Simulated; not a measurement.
**AlO2: one candidate of a structure search**

The task: take a trial cell of AlO2 to zero force and stress.

Program: an electronic-structure code. Level of theory: DFT PBE, scalar-relativistic, plane waves, PAW. These are calculated values, not measurements.

## 1. The structure to begin with

The structure is tetragonal, space group P4/mmm (No. 123). Conventional cell: a = 3.653 Å, b = 3.653 Å, c = 2.409 Å, α = 90.00°, β = 90.00°, γ = 90.00°. Around Al (site symmetry 4/mmm) lie 8 O at 2.19 Å and 2 Al at 2.41 Å. O (site symmetry mmm) has 4 Al at 2.19 Å as nearest neighbours.

Structure file:

```cif
data_structure
_symmetry_space_group_name_H-M 'P 1'
_symmetry_Int_Tables_number 1
_cell_length_a 3.6529
_cell_length_b 3.6529
_cell_length_c 2.4087
_cell_angle_alpha 90.000
_cell_angle_beta 90.000
_cell_angle_gamma 90.000
_cell_volume 32.14
loop_
_atom_site_label
_atom_site_type_symbol
_atom_site_fract_x
_atom_site_fract_y
_atom_site_fract_z
_atom_site_occupancy
Al1 Al 0.00000 0.00000 0.00000 1
O1 O 0.50000 0.00000 0.50000 1
O2 O 0.00000 0.50000 0.50000 1
```

A structure generator made this guess: species swapped into a database cell of Hg2Rh (P4/mmm, No. 123), with O on the Hg sites and Al on the Rh sites. Its size is a rough estimate.

## 2. A first look at the guess

File input.yaml:

```yaml
crystal:
  lattice:
    - [3.65288021, 0.0, 0.0]
    - [0.0, 3.65288021, 0.0]
    - [0.0, 0.0, 2.40872623]
  atoms:
    - { symbol: Al, position: [0.0, 0.0, 0.0] }
    - { symbol: O, position: [0.5, 0.0, 0.5] }
    - { symbol: O, position: [0.0, 0.5, 0.5] }
basis:
  ecutwfc: 420
kpoints:
  mp_grid: { grid: [6, 6, 8] }
hamiltonian:
  xc: pbe
scf:
  occupations: { method: gaussian, width: 0.1 }
  lower_state_search: "off"
output:
  forces: true
  stress: true
  eigenvalues: true
```

Launch:

```
$ dft run input.yaml --threads 1 --pin off --max-ram 2560MiB --backend cpu --events-out ev --progress --plain --runs-dir out
```

The program printed, shortened:

```text
Warning: RAYON_NUM_THREADS=1 ignored (pool sized by the plan → 1); use --threads N
[...]
Pseudopotentials: kind: paw
Pseudopotential: Al, paw, valence charge 3, recommended cutoff 420 eV (normal), Al.paw
Pseudopotential: O, paw, valence charge 6, recommended cutoff 420 eV (normal), O.paw
Functional definition: PBE
[...]
Crystal: 3 atoms, lattice volume = 32.141 Å³
Basis set: ecut = 420 eV, 617 PW (Γ), exchange–correlation on 50×50×36 points (8 copies of the dense FFT grid, shifted against one another)
Bands: 12, of which v1, the nominal top of the filled ones, is band 8 counted from 1 (7 counted from 0)
Symmetry: 16 space group operations
Space group: P4/mmm (ITA 123), of the structure as read, at distance tolerance 3.2e-5 Å
k-points: 50 of 288
[...]
SCF iter   1: F=—  HF=-1670.399269 eV  |F-HF|=—  |Δ(HF+E_count)|=         —  Δρ=8.34e-3  dr2=7.03e-3  ethr=1.77e-3  ⟨swp⟩=5.3  Hψ=3725  notcnv=0
[...]
SCF iter   6: F=-1670.397635 eV  HF=-1670.397635 eV  |F-HF|=1.29e-10  |Δ(HF+E_count)|=   3.98e-8  Δρ=2.52e-6  dr2=1.55e-9  ethr=3.93e-10  ⟨swp⟩=2.8  Hψ=2370  notcnv=0
[...]
SCF converged after 6 iterations
Free energy (F): -1670.397635 eV
[...]
E sigma→0 (E₀):  -1670.391124 eV
Entropy (-TS):   -0.013021 eV (-4.340 meV/atom)
Fermi energy:    5.391815 eV
[...]
--- Forces (eV/Å), atoms counted from 1 ---
  atom   1  Al     0.00000000     0.00000000     0.00000000
  atom   2  O      0.00000000    -0.00000000    -0.00000000
  atom   3  O      0.00000000    -0.00000000     0.00000000
[...]
--- Stress (GPa, compression-positive) ---
      -40.579566      -0.000000       0.000000
       -0.000000     -40.579566       0.000000
        0.000000       0.000000      21.499075
  P = ⅓ Tr σ = -19.8867 GPa (-198.867 kbar)
--- Band table (eV; the first three rows and the last of 50) ---
  k-point 0: bands = ["-13.5599", "-11.2868", "0.1841", "0.1841", "4.6633", "4.6633", "5.1339", "5.2417", "6.0711", "13.7646", "18.2434", "18.3504"]
[...]
```

Wall time 1.4 s (1 thread of Arm Neoverse V1, shared host); peak memory 0.27 GiB.

The probe gives pressure -19.9 GPa, largest force 0.00 eV/Å, gap on this mesh none (metal). A guess like this is first relaxed loosely on the coarse mesh.

## 3. Spin check on a coarse mesh

Changes to input.yaml since step 2:

```diff
@@ -7,4 +7,4 @@
     - { symbol: Al, position: [0.0, 0.0, 0.0] }
-    - { symbol: O, position: [0.5, 0.0, 0.5] }
-    - { symbol: O, position: [0.0, 0.5, 0.5] }
+    - { symbol: O, position: [0.5, 0.0, 0.5], spin: 1.0 }
+    - { symbol: O, position: [0.0, 0.5, 0.5], spin: 1.0 }
 basis:
@@ -22 +22,4 @@
   eigenvalues: true
+  populations: true
+magnetization:
+  spin_polarized: true
```

Launch:

```
$ dft run input.yaml --threads 1 --pin off --max-ram 2560MiB --backend cpu --events-out ev --progress --plain --runs-dir out
```

The program printed, shortened:

```text
[...]
SCF converged after 15 iterations
Magnetization: 0.8838 μB (7.9419 up, 7.0581 down)
Absolute magnetization: 0.9817 μB (∫|ρ↑−ρ↓|, with the PAW one-centre terms)
Spin contamination: 0.0042 ħ² per cell (⟨S²⟩ above its minimum at these occupations)
Per-site moments (μB) at R_I (Å): [(-0.018563349889702246, 0.9024585562894488), (0.44508834734376246, 0.9024585562894488), (0.4450883473437623, 0.9024585562894488)]
Free energy (F): -1670.419596 eV
[...]
E sigma→0 (E₀):  -1670.415834 eV
Entropy (-TS):   -0.007524 eV (-2.508 meV/atom)
Fermi energy:    5.503474 eV
[...]
--- Forces (eV/Å), atoms counted from 1 ---
  atom   1  Al     0.00000000     0.00000000     0.00000000
  atom   2  O      0.00000000    -0.00000000    -0.00000000
  atom   3  O      0.00000000     0.00000000     0.00000000
[...]
--- Stress (GPa, compression-positive) ---
      -40.834993      -0.000000       0.000000
       -0.000000     -40.834993       0.000000
        0.000000       0.000000      25.896239
  P = ⅓ Tr σ = -18.5912 GPa (-185.912 kbar)
--- Band table (eV; the first three rows and the last of 100) ---
  k-point 0 ↑: bands = ["-13.8269", "-11.6203", "0.0299", "0.0299", "4.2341", "4.2341", "4.9077", "5.1132", "5.7100", "13.7209", "18.2655", "18.2775", "18.2775"]
[...]
--- Löwdin populations: 3 sites ---
  site symbol       q [e]    m [muB]
     0     Al      1.8092    -0.0616
     1      O      6.5356     0.4779
     2      O      6.5356     0.4779
  spilling = 0.007964 (of n_electrons = 15.000000)
```

It took 5.4 s on 1 thread of Arm Neoverse V1, shared host; peak memory 0.28 GiB.

By site:

```tsv
atom	moment in the atom's sphere (μB)	Löwdin electrons
Al1	-0.02	1.81
O2	0.45	6.54
O3	0.45	6.54
```

The same cell is solved with trial moments on O. The largest site moment that stays is 0.45 μB and the cell's total 0.88 μB. The workflow keeps spin only above 0.25 μB on a site, so spin is kept from here on.

## 4. A loose first relaxation

Changes to input.yaml since step 3:

```diff
@@ -25 +25,6 @@
   spin_polarized: true
+relax:
+  adjacent_minimum: "off"
+  f_tol: 0.04
+  max_steps: 70
+  cell: { stress_tol: 0.4 }
```

Launch:

```
$ dft run input.yaml --threads 1 --pin off --max-ram 2560MiB --backend cpu --events-out ev --progress --plain --runs-dir out
```

The program printed:

```text
Warning: RAYON_NUM_THREADS=1 ignored (pool sized by the plan → 1); use --threads N
Engine: dft, aarch64-unknown-linux-gnu
[... 4 set-up lines as earlier in the session ...]
  parameter kappa = 0.804
  parameter beta = 0.06672455060314922
  exchange = pbe_x(kappa = kappa, mu = beta*pi^2/3)
  correlation = pbe_c(beta = beta)
Crystal: 3 atoms, lattice volume = 32.141 Å³
Basis set: ecut = 420 eV, 617 PW (Γ), exchange–correlation on 50×50×36 points (8 copies of the dense FFT grid, shifted against one another)
Bands: 13, of which v1, the nominal top of the filled ones, is band 8 counted from 1 (7 counted from 0)
[... 2 set-up lines as earlier in the session ...]
Magnetic group: BNS 123.339 (UNI 999), of the structure as read, at distance tolerance 3.2e-5 Å
k-points: 50 of 288
Non-local potential: Al, projectors of the file, l = 0: 2, l = 1: 2, l = 2: 1
Non-local potential: O, projectors of the file, l = 0: 2, l = 1: 2, l = 2: 1
PAW form: soft (Blöchl's): semilocal exchange-correlation on the pseudo side does not see the compensation charge
PAW one-centre angular grid: Al, 110 points (default); XC on 64 Gauss nodes
PAW one-centre angular grid: O, 110 points (default); XC on 64 Gauss nodes
Initial density: superposition of atomic densities (chi_scale 0.1, normalization cell, long waves kept (reshape's long-wave potential 0.01 eV rms))
Starting moments: Σ|m| = 2 μB on 2 of 3 sites
Initial wavefunctions: pseudopotential atomic-orbital guess
Functional: x = pbe(κ = 0.804, μ = 0.2195149727645171), c = pbe(β = 0.06672455060314922)
SCF iter   1: F=—  HF=-1670.756333 eV  |F-HF|=—  |Δ(HF+E_count)|=         —  Δρ=5.98e-2 (↑2.81e-2 ↓5.98e-2)  dr2=1.92e0  dr2_m=2.83e-1  M=1.000 μB ∫|m|=1.178 μB  β_m=0.30  ethr=3.10e-3  ⟨swp⟩=5.0  Hψ=7484  notcnv=0
preconditioner: auto → none  [metal: Δε(μ)=0.048 eV  Ē_g=16.246 eV  σ=0.100 eV  W_gap=0.27  n_scr=4 (ndim 8)  ℏωp=25.4 eV  f_vac=0.000  D(μ)=1.11/eV (n_scr^D=8)  sad-step TF]
SCF iter   2: F=—  HF=-1670.511923 eV  |F-HF|=—  |Δ(HF+E_count)|=   2.44e-1  Δρ=3.66e-2 (↑2.19e-2 ↓3.66e-2)  dr2=7.09e-1  dr2_m=1.46e-1  M=1.000 μB ∫|m|=1.165 μB  β_m=0.30  ethr=3.10e-3  ⟨swp⟩=2.2  Hψ=2606  notcnv=0  defer=114
SCF iter   3: F=—  HF=-1670.388546 eV  |F-HF|=—  |Δ(HF+E_count)|=   1.23e-1  Δρ=2.26e-2 (↑2.26e-2 ↓1.57e-2)  dr2=7.71e-2  dr2_m=7.82e-2  M=1.003 μB ∫|m|=1.161 μB  β_m=0.30  ethr=3.10e-3  ⟨swp⟩=2.5  Hψ=2176  notcnv=0  defer=114
SCF iter   4: F=—  HF=-1670.393638 eV  |F-HF|=—  |Δ(HF+E_count)|=   5.09e-3  Δρ=1.26e-2 (↑1.09e-2 ↓1.26e-2)  dr2=3.61e-3  dr2_m=3.97e-2  M=0.998 μB ∫|m|=1.147 μB  β_m=0.30  ethr=5.14e-4  ⟨swp⟩=3.0  Hψ=3134  notcnv=0  defer=116
SCF iter   5: F=—  HF=-1670.404105 eV  |F-HF|=—  |Δ(HF+E_count)|=   1.05e-2  Δρ=8.81e-3 (↑8.81e-3 ↓8.81e-3)  dr2=4.33e-4  dr2_m=2.28e-2  M=0.988 μB ∫|m|=1.131 μB  β_m=0.30  ethr=2.40e-5  ⟨swp⟩=2.7  Hψ=1971  notcnv=0  defer=115
SCF iter   6: F=—  HF=-1670.410221 eV  |F-HF|=—  |Δ(HF+E_count)|=   6.12e-3  Δρ=6.78e-3 (↑6.78e-3 ↓6.76e-3)  dr2=7.26e-6  dr2_m=1.35e-2  M=0.978 μB ∫|m|=1.115 μB  β_m=0.30  ethr=2.89e-6  ⟨swp⟩=2.2  Hψ=1916  notcnv=0  defer=115
SCF iter   7: F=—  HF=-1670.413639 eV  |F-HF|=—  |Δ(HF+E_count)|=   3.42e-3  Δρ=5.31e-3 (↑5.29e-3 ↓5.31e-3)  dr2=4.10e-6  dr2_m=8.26e-3  M=0.969 μB ∫|m|=1.101 μB  β_m=0.30  ethr=4.84e-8  ⟨swp⟩=3.2  Hψ=2387  notcnv=0  defer=115
Mixer restart at iter 7: flushing history
spin-set hold released at iteration 7 (site moments contracting): the magnetisation degrees of freedom join the quasi-Newton model from the next iteration; the mixer history was flushed
SCF iter   8: F=—  HF=-1670.415654 eV  |F-HF|=—  |Δ(HF+E_count)|=   2.01e-3  Δρ=4.22e-3 (↑4.21e-3 ↓4.22e-3)  dr2=3.25e-6  dr2_m=5.23e-3  M=0.961 μB ∫|m|=1.088 μB  β_m=0.57  ethr=2.73e-8  ⟨swp⟩=3.3  Hψ=2440  notcnv=0  defer=115
SCF iter   9: F=—  HF=-1670.419019 eV  |F-HF|=—  |Δ(HF+E_count)|=   3.37e-3  Δρ=1.28e-3 (↑1.28e-3 ↓1.23e-3)  dr2=6.31e-7  dr2_m=4.66e-4  M=0.926 μB ∫|m|=1.037 μB  β_m=0.82  ethr=2.17e-8  ⟨swp⟩=3.3  Hψ=2800  notcnv=0  defer=115
SCF iter  10: F=—  HF=-1670.419563 eV  |F-HF|=—  |Δ(HF+E_count)|=   5.44e-4  Δρ=3.38e-4 (↑3.38e-4 ↓3.08e-4)  dr2=2.42e-6  dr2_m=3.00e-5  M=0.896 μB ∫|m|=0.996 μB  β_m=0.91  ethr=4.20e-9  ⟨swp⟩=4.1  Hψ=3087  notcnv=0  defer=115
SCF iter  11: F=—  HF=-1670.419597 eV  |F-HF|=—  |Δ(HF+E_count)|=   3.38e-5  Δρ=1.23e-4 (↑1.23e-4 ↓1.23e-4)  dr2=1.13e-5  dr2_m=1.15e-6  M=0.886 μB ∫|m|=0.984 μB  β_m=0.80  ethr=4.20e-9  ⟨swp⟩=3.1  Hψ=2459  notcnv=0  defer=115
SCF iter  12: F=—  HF=-1670.419595 eV  |F-HF|=—  |Δ(HF+E_count)|=   1.44e-6  Δρ=7.73e-5 (↑7.73e-5 ↓6.31e-5)  dr2=2.50e-6  dr2_m=7.30e-7  M=0.885 μB ∫|m|=0.983 μB  β_m=0.76  ethr=4.20e-9  ⟨swp⟩=3.3  Hψ=2394  notcnv=0  defer=115
SCF iter  13: F=—  HF=-1670.419596 eV  |F-HF|=—  |Δ(HF+E_count)|=   4.74e-7  Δρ=2.27e-5 (↑1.86e-5 ↓2.27e-5)  dr2=1.95e-7  dr2_m=6.62e-8  M=0.884 μB ∫|m|=0.982 μB  β_m=0.75  ethr=4.20e-9  ⟨swp⟩=2.0  Hψ=1906  notcnv=0  defer=115
iter 14 did not close the SCF: its close was put off for a magnetic moment that had not settled (scf_convergence_deferred on its scf_iter line)
SCF iter  14: F=-1670.419596 eV  HF=-1670.419596 eV  |F-HF|=1.02e-9  |Δ(HF+E_count)|=   7.01e-8  Δρ=4.64e-6 (↑2.77e-6 ↓4.64e-6)  dr2=4.72e-9  dr2_m=2.84e-9  M=0.884 μB ∫|m|=0.982 μB  β_m=0.86  ethr=6.67e-10  ⟨swp⟩=9.0  Hψ=6306  notcnv=0
iter 15 did not close the SCF: its close was put off until two iterations running show no level that it waits for move by more than its bar (scf_convergence_deferred on its scf_iter line)
SCF iter  15: F=-1670.419596 eV  HF=-1670.419596 eV  |F-HF|=7.55e-11  |Δ(HF+E_count)|=   6.13e-9  Δρ=5.97e-7 (↑3.97e-7 ↓5.97e-7)  dr2=3.84e-11  dr2_m=6.54e-11  M=0.884 μB ∫|m|=0.982 μB  β_m=0.93  ethr=3.15e-11  ⟨swp⟩=1.4  Hψ=3684  notcnv=0
SCF iter  16: F=-1670.419596 eV  HF=-1670.419596 eV  |F-HF|=6.82e-13  |Δ(HF+E_count)|=  1.76e-10  Δρ=5.13e-8 (↑5.13e-8 ↓4.91e-8)  dr2=3.87e-13  dr2_m=5.28e-13  M=0.884 μB ∫|m|=0.982 μB  ethr=1.00e-12  ⟨swp⟩=1.0  Hψ=3591  notcnv=0
SCF 1 converged in 16 iterations: F = -1670.419596 eV  dr2 = 3.87e-13
relax step   1: F+E_penalty+E_count = -1670.41959601 eV  Δ(F+E_penalty+E_count) = +0.000e0 eV  max|allowed force component| = 6.258e-29 eV/Å  Δτ_max = 0.0000 Å  P = -18.591 GPa  Ω = 32.141 Å³  (16 SCF iters, dr2 threshold 1.00e-7 eV, accepted)
[... from here on, the SCF cycles and remarks between the steps are left out ...]
relax step   2: F+E_penalty+E_count = -1671.31704252 eV  Δ(F+E_penalty+E_count) = -8.974e-1 eV  max|allowed force component| = 8.152e-30 eV/Å  Δτ_max = 0.0000 Å  P = -16.353 GPa  Ω = 30.263 Å³  energy of the carried Pulay correction = +9.223e-3 eV  (9 SCF iters, dr2 threshold 3.00e-7 eV, accepted)
relax step   3: F+E_penalty+E_count = -1671.84308517 eV  Δ(F+E_penalty+E_count) = -5.260e-1 eV  max|allowed force component| = 1.068e-30 eV/Å  Δτ_max = 0.0000 Å  P = -7.637 GPa  Ω = 27.774 Å³  energy of the carried Pulay correction = +2.224e-2 eV  (11 SCF iters, dr2 threshold 3.00e-7 eV, accepted)
relax step   4: F+E_penalty+E_count = -1671.85849807 eV  Δ(F+E_penalty+E_count) = -1.541e-2 eV  max|allowed force component| = 2.153e-30 eV/Å  Δτ_max = 0.0000 Å  P = -8.740 GPa  Ω = 27.742 Å³  energy of the carried Pulay correction = +2.251e-2 eV  (8 SCF iters, dr2 threshold 3.00e-7 eV, accepted)
relax step   5: F+E_penalty+E_count = -1671.91482829 eV  Δ(F+E_penalty+E_count) = -5.633e-2 eV  max|allowed force component| = 4.273e-30 eV/Å  Δτ_max = 0.0000 Å  P = +5.409 GPa  Ω = 25.873 Å³  energy of the carried Pulay correction = +3.289e-2 eV  (11 SCF iters, dr2 threshold 3.00e-7 eV, accepted)
relax step   6: F+E_penalty+E_count = -1671.92226816 eV  Δ(F+E_penalty+E_count) = -7.440e-3 eV  max|allowed force component| = 2.597e-30 eV/Å  Δτ_max = 0.0000 Å  P = +0.149 GPa  Ω = 26.526 Å³  energy of the carried Pulay correction = +2.917e-2 eV  (10 SCF iters, dr2 threshold 3.00e-7 eV, accepted)
relax step   7: F+E_penalty+E_count = -1671.92222591 eV  Δ(F+E_penalty+E_count) = +4.225e-5 eV  max|allowed force component| = 1.627e-30 eV/Å  Δτ_max = 0.0000 Å  P = +0.003 GPa  Ω = 26.543 Å³  energy of the carried Pulay correction = +2.908e-2 eV  (5 SCF iters, dr2 threshold 3.00e-7 eV, accepted)
relax step   8: F+E_penalty+E_count = -1671.92372485 eV  Δ(F+E_penalty+E_count) = -1.499e-3 eV  max|allowed force component| = 6.294e-30 eV/Å  Δτ_max = 0.0000 Å  P = -0.167 GPa  Ω = 26.543 Å³  stress off target by 9.62e-1 GPa  SCF on the basis re-selected at this cell (its energy is not comparable with the rows above)  (7 SCF iters)
relax step   9: F+E_penalty+E_count = -1671.92409388 eV  Δ(F+E_penalty+E_count) = -3.690e-4 eV  max|allowed force component| = 2.531e-30 eV/Å  Δτ_max = 0.0000 Å  P = +0.035 GPa  Ω = 26.514 Å³  energy of the carried Pulay correction = +1.304e-4 eV  (6 SCF iters, dr2 threshold 3.00e-7 eV, accepted)
relax step  10: F+E_penalty+E_count = -1671.92404970 eV  Δ(F+E_penalty+E_count) = +4.418e-5 eV  max|allowed force component| = 1.134e-30 eV/Å  Δτ_max = 0.0000 Å  P = +0.026 GPa  Ω = 26.514 Å³  stress off target by 4.44e-2 GPa  SCF on the basis re-selected at this cell (its energy is not comparable with the rows above)  (3 SCF iters)
basis re-selected at this cell: Δ(F+E_penalty+E_count) = +4.418e-5 eV, ΔP = -0.009 GPa vs the last step (what re-selecting the basis moved, of the pressure what is left beyond the Pulay correction that the steps carried, after the strain that the cell walked since its last selection, with what the two solves' SCF thresholds leave and, on support functions, any second-order correction that the steps lacked; it is no measure of the basis error at this ecutwfc). This SCF's stress stands 4.44e-2 GPa from its target on what of the cell is left free (relax.cell.stress_tol is 4.00e-1 GPa) and its largest allowed force component is 1.13e-30 eV/Å (relax.f_tol is 4.00e-2 eV/Å): within both
SCF converged after 3 iterations
Magnetization: 0.4014 μB (7.7007 up, 7.2993 down)
Absolute magnetization: 0.4306 μB (∫|ρ↑−ρ↓|, with the PAW one-centre terms)
Spin contamination: 0.0010 ħ² per cell (⟨S²⟩ above its minimum at these occupations)
Per-site moments (μB) at R_I (Å): [(-0.004661018526947056, 0.8486757137289569), (0.1960162607930952, 0.8486757137289569), (0.19601626079309536, 0.8486757137289569)]
Free energy (F): -1671.924050 eV
Harris-Foulkes:  -1671.924050 eV  (|F-HF|=5.78e-11)
Internal energy: -1671.917897 eV  (E = F + TS)
E sigma→0 (E₀):  -1671.920973 eV
Entropy (-TS):   -0.006153 eV (-2.051 meV/atom)
Fermi energy:    8.229550 eV
--- Per-component energies (eV) ---
  E_band       = 9.271295
  E_kinetic    = 377.818248
  E_local      = -650.449165  (includes V_loc(G=0)·N_el)
  E_nonlocal   = 104.538691
  E_hartree    = 235.166442
  E_xc         = -188.465770
  E_vxc        = -219.025198  (∫ρ·V_xc dr)
  E_paw        = -782.401147  (= ΣΔE_a)
  E_vpaw       = -73.949130  (= ΣTr[D̂ρ^β])
  E_aug_tail   = 0.004823  (compensation charges beyond the density's cutoff)
  E_ewald      = -768.130020
  E_smearing   = -0.006153  (= −TS)
  E_closure    = -0.000000  (closes the sum)
  Σ components = -1671.924050   (vs F -1671.924050, Δ=0.00e0)
--- Forces (eV/Å), atoms counted from 1 ---
  atom   1  Al    -0.00000000     0.00000000     0.00000000
  atom   2  O      0.00000000     0.00000000     0.00000000
  atom   3  O     -0.00000000    -0.00000000     0.00000000
  max |Σ_I F_I| component: 1.33e-30 eV/Å
--- Stress (GPa, compression-positive) ---
        0.016595       0.000000      -0.000000
        0.000000       0.016595      -0.000000
       -0.000000      -0.000000       0.044356
  P = ⅓ Tr σ = 0.0258 GPa (0.258 kbar)
--- Band table (eV; the first three rows and the last of 100) ---
  k-point 0 ↑: bands = ["-12.5876", "-8.3652", "2.2938", "2.2938", "5.5513", "7.7175", "7.8017", "7.8017", "11.3468", "14.9892", "23.1137", "23.1137", "23.1451"]
  k-point 1 ↑: bands = ["-12.4237", "-8.2566", "2.4150", "2.4150", "4.3319", "7.1660", "7.8504", "7.8504", "12.0760", "15.7250", "21.7594", "21.7594", "23.2377"]
  k-point 2 ↑: bands = ["-11.9919", "-7.9783", "2.1637", "2.7270", "2.7270", "5.9566", "7.9707", "7.9707", "13.2235", "17.3494", "19.5249", "19.5249", "23.1620"]
  k-point 49 ↓: bands = ["-8.9435", "-8.9435", "0.1279", "2.5982", "2.5982", "3.6010", "8.5702", "9.9328", "11.7015", "15.2951", "22.0883", "22.8513", "22.8513"]
--- Relaxed structure (8 steps of the walk, 8 accepted, 2 SCFs on fresh bases) ---
  F+E_penalty+E_count = -1671.92404970 eV   max|allowed force component| = 1.134e-30 eV/Å   (the final SCF, on the basis selected at the relaxed cell)
  cell:  # Å, volume = 26.5136 Å³
    - [3.2064973194693893, -3.675161590561391e-33, -3.4849792531068265e-33]
    - [-3.675161590561391e-33, 3.2064973194693893, -3.7339365172213566e-34]
    - [-2.298009770674536e-33, -2.4621751366398976e-34, 2.5787366492426775]
  atoms:
    - { symbol: Al, position: [6.644512264413563e-35, 6.377633365507117e-35, -3.123295520912163e-37] }
    - { symbol: O, position: [0.5, -1.8388041947804956e-34, 0.5] }
    - { symbol: O, position: [-4.1975502700993166e-35, 0.5, 0.5] }
--- Löwdin populations: 3 sites ---
  site symbol       q [e]    m [muB]
     0     Al      1.7077    -0.0208
     1      O      6.5895     0.2130
     2      O      6.5895     0.2130
  spilling = 0.007553 (of n_electrons = 15.000000)
```

Run time: 37 s. Hardware: 1 thread of Arm Neoverse V1, shared host; peak memory 0.29 GiB.

The steps of the relaxation:

```
step  E - E(step 1) (eV/cell)  largest force component (eV/Å)  pressure (GPa)  volume (Å³)
   1                   0.0000                          0.0000          -18.59        32.14
   2                  -0.8974                          0.0000          -16.35        30.26
   3                  -1.4235                          0.0000           -7.64        27.77
   4                  -1.4389                          0.0000           -8.74        27.74
   5                  -1.4952                          0.0000            5.41        25.87
   6                  -1.5027                          0.0000            0.15        26.53
   7                  -1.5026                          0.0000            0.00        26.54
   8                  -1.5041                          0.0000           -0.17        26.54
   9                  -1.5045                          0.0000            0.03        26.51
  10                  -1.5045                          0.0000            0.03        26.51
```

Step 1 is the start. Steps 8, 10 each repeat the geometry before them on a plane-wave basis chosen anew, so the energy can jump there without any move.

|  | before | after | change |
| --- | --- | --- | --- |
| a (Å) | 3.653 | 3.206 | -12.2 % |
| b (Å) | 3.653 | 3.206 | -12.2 % |
| c (Å) | 2.409 | 2.579 | +7.1 % |
| volume (Å³/atom) | 10.71 | 8.84 | -17.5 % |
| shortest distance (Å) | 2.188 | 2.057 | -6.0 % |
| space group (0.01 Å) | P4/mmm | P4/mmm | same |

Forces and stress were held to the start's 16 operations: a distortion of lower symmetry was not tested.

By site:

```tsv
atom	moment in the atom's sphere (μB)	Löwdin electrons
Al1	0.00	1.71
O2	0.20	6.59
O3	0.20	6.59
```

(Part 1 of 2 ends here.)
